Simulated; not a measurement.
# ZrS: the cost of one run

Method: DFT PBEsol, scalar-relativistic, plane waves, PAW.

The COD entry's cell or inner coordinates are ideal or old and differ from later refinements, so a difference from it is no clean test against experiment.

1 further run of the same task is left out (set aside as unsound or not needed).

## (1) The starting structure

The structure is cubic, space group Fm-3m (No. 225). Conventional cell: a = 5.166 Å, b = 5.166 Å, c = 5.166 Å, α = 90.00°, β = 90.00°, γ = 90.00°. Zr (site symmetry m-3m) has 6 S at 2.58 Å as nearest neighbours. S (site symmetry m-3m) has 6 Zr at 2.58 Å as nearest neighbours.

As a file:

```
CELL_PARAMETERS angstrom
0.00000 2.58308 2.58308
2.58308 0.00000 2.58308
2.58308 2.58308 0.00000
ATOMIC_POSITIONS crystal
Zr 0.00000 0.00000 0.00000
S 0.50000 0.50000 0.50000
```

This cell was relaxed beforehand with the same method: volume 17.23 Å³/atom, gap on the mesh none (metal).

## (2) Tight relaxation for the response runs, with the smearing for a metal

The response runs start from a cell at rest, found with their own mesh and filling of the bands.

The input, input.yaml:

```yaml
crystal:
  lattice:
    - [0.0, 2.5830753504, 2.5830753504]
    - [2.5830753504, 0.0, 2.5830753504]
    - [2.5830753504, 2.5830753504, 0.0]
  atoms:
    - { symbol: Zr, position: [0.0, 0.0, 0.0] }
    - { symbol: S, position: [0.5, 0.5, 0.5] }
basis:
  ecutwfc: 420
kpoints:
  mp_grid: { grid: [16, 16, 16] }
hamiltonian:
  xc: pbesol
scf:
  occupations: { method: fermi_dirac, width: 0.15 }
output:
  forces: true
  stress: true
  eigenvalues: true
relax:
  adjacent_minimum: "off"
  f_tol: 0.001
  max_steps: 60
  cell: { stress_tol: 0.01 }
```

On the command line:

```
dft run input.yaml --threads 2 --pin off --max-ram 6144MiB --backend cpu --events-out ev --progress --plain --runs-dir out
```

**Question.** How long does this run take on 2 threads of AMD EPYC 7R43 (Zen 3), shared host, and how much memory does it need?

About 8.1 s, with a peak of 0.41 GiB.
